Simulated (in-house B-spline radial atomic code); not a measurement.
**Eu: ionisation energy by several methods**

Aim: the ionisation energy of Eu by several methods, each as the difference of two self-consistent energies (Eu and the next ion, [Xe] 4f7 6s1).

The numbers are computed with in-house B-spline radial atomic code version 1 (scalar-relativistic (X2C), several functionals, spin-polarised; spherical all-electron atom at the radial basis limit), except any that are marked as measured or tabulated.

## Step 1: What is computed

- element: europium (Z = 63)
- charge: 0
- electrons: 63
- configuration: [Xe] 4f7 6s2
- nucleus: Fermi, rms radius 5.112 fm

The outer shells:

[Xe] 4f7 6s2
```
[Xe] core
4f [↑ ][↑ ][↑ ][↑ ][↑ ][↑ ][↑ ]
6s [↑↓]
```

Where spins are not typed, each open shell is filled with up spins first.

## Step 2: BP86, a GGA

Input settings:

```ini
Z = 63
electrons = 63.0
configuration = [Xe] 4f7 6s2
hamiltonian = x2c
method = b88,p86
spin_polarised = True
nucleus = fermi
rms_radius = 5.1115
mass_number = 153
atomic_mass = 152.921236789
speed_of_light = 137.035999084
```

## Step 3: AM05, a GGA

The settings differ from step 2 so:

```diff
@@ -4,3 +4,3 @@
 hamiltonian = x2c
-method = b88,p86
+method = am05
 spin_polarised = True
```

## Step 4: OLYP, a GGA

The settings differ from step 3 so:

```diff
@@ -4,3 +4,3 @@
 hamiltonian = x2c
-method = am05
+method = optx,lyp
 spin_polarised = True
```

## Step 5: Hartree-Fock

The settings differ from step 4 so:

```diff
@@ -4,3 +4,3 @@
 hamiltonian = x2c
-method = optx,lyp
+method = hf
 spin_polarised = True
```

## Step 6: SCAN, a meta-GGA

The settings differ from step 5 so:

```diff
@@ -4,3 +4,3 @@
 hamiltonian = x2c
-method = hf
+method = scan,scan
 spin_polarised = True
```

## Step 7: B97-1, a global hybrid

The settings differ from step 6 so:

```diff
@@ -4,3 +4,3 @@
 hamiltonian = x2c
-method = scan,scan
+method = b97_1
 spin_polarised = True
```

Q: The tabulated ionisation energy is 5.67038 ± 5e-06 eV (measured; NIST Atomic Spectra Database). What does each method give, and which comes nearest?

The runs gave:

| method | rung | total energy (hartree) | ΔSCF (eV) | −ε highest (eV) | ΔSCF less tabulated (eV) |
| --- | --- | --- | --- | --- | --- |
| BP86 | GGA | -10845.0311 | 5.754 | 3.594 (6s down) | +0.084 |
| AM05 | GGA | -10835.9169 | 5.528 | 3.414 (6s down) | -0.143 |
| OLYP | GGA | -10847.3472 | 5.435 | 3.170 (6s down) | -0.236 |
| SCAN | meta-GGA | -10844.3474 | 5.236 | 3.430 (6s down) | -0.434 |
| B97-1 | global hybrid | -10843.4873 | 5.767 | 3.825 (6s down) | +0.096 |
| Hartree-Fock | Hartree-Fock | -10839.6788 | 4.629 | 4.799 (6s down) | -1.042 |

What this shows: Tables give 5.67038 ± 5e-06 eV (measured; NIST Atomic Spectra Database) for the ionisation energy. BP86 misses by +0.084 eV, the least, and Hartree-Fock by -1.042 eV (18 %), the most. Mean absolute error by rung (exchange-only levels left out): GGA 0.15 eV, meta-GGA 0.43 eV, global hybrid 0.10 eV, Hartree-Fock 1.04 eV. Relativistic terms that these runs lack can be as large as the gaps between close methods, so the nearest may be so by luck. Spin-orbit coupling is left out. For the semilocal functionals minus the highest level recovers only 58 to 65 % of their own ΔSCF value, a mark of self-interaction.

**Sources of the measured values.**

From NIST Atomic Spectra Database: ionisation energy of Eu 5.67038 eV.

Timing: 6 timed runs behind this took 0.41 to 0.72 s of wall time each (median 0.51 s), on one thread (processor not recorded).
